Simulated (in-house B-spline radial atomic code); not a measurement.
# Te: highest level by several methods

Aim: see how far minus the highest orbital energy of Te stands from its tabulated ionisation energy, method by method.

Method: Dirac-Coulomb, several functionals; spherical all-electron atom at the radial basis limit. Code: in-house B-spline radial atomic code version 1.

## (1) Starting point

* element: tellurium (Z = 52)
* charge: 0
* electrons: 52
* configuration: [Kr] 4d10 5s2 5p4
* nucleus: Fermi, rms radius 4.742 fm

Outer shells as boxes (Hund's rule):

[Kr] 4d10 5s2 5p4
```
[Kr] core
4d [↑↓][↑↓][↑↓][↑↓][↑↓]
5s [↑↓]
5p [↑↓][↑ ][↑ ]
```

The boxes only draw the filling; these runs are spin-restricted and spherical.

## (2) relativistic LDA

The run's settings:

```ini
Z = 52
electrons = 52.0
configuration = [Kr] 4d10 5s2 5p4
hamiltonian = dirac
method = lda_x_rel,vwn
spin_polarised = False
nucleus = fermi
rms_radius = 4.7423
mass_number = 130
atomic_mass = 129.906222745
speed_of_light = 137.035999084
```

## (3) PBE, a GGA

Settings: those of step 2 with these lines changed.

```diff
@@ -4,3 +4,3 @@
 hamiltonian = dirac
-method = lda_x_rel,vwn
+method = pbe,pbe
 spin_polarised = False
```

Before running: The tabulated ionisation energy is 9.00981 ± 6e-06 eV (measured; NIST Atomic Spectra Database). What does each method give, and which comes nearest?

The runs gave:

| method | rung | total energy (hartree) | −ε highest (eV) | −ε less tabulated (eV) |
| --- | --- | --- | --- | --- |
| relativistic LDA | LDA | -6781.4018 | 5.859 (5p3/2) | -3.151 |
| PBE | GGA | -6796.5938 | 5.708 (5p3/2) | -3.302 |

Against the tabulated ionisation energy, 9.00981 ± 6e-06 eV (measured; NIST Atomic Spectra Database), the best here is relativistic LDA (-3.151 eV) and the worst PBE (-3.302 eV, or 37 %). Open shells are averaged (over orientations, and over spins where the run is restricted), while tables refer to the lowest levels. The semilocal levels all lie too high, since self-interaction spoils the long-range potential; for them −ε is no ionisation energy.

Members of this set that are not shown: 1 used exact exchange with fractional occupations of an open shell, which is unsound here.

**Sources of the measured values.**

NIST Atomic Spectra Database reports: ionisation energy of Te 9.00981 eV.

Run times: of two timed runs behind this, the shorter needed 1.2 s of wall time and the longer 1.3 s, on one thread (processor not recorded).
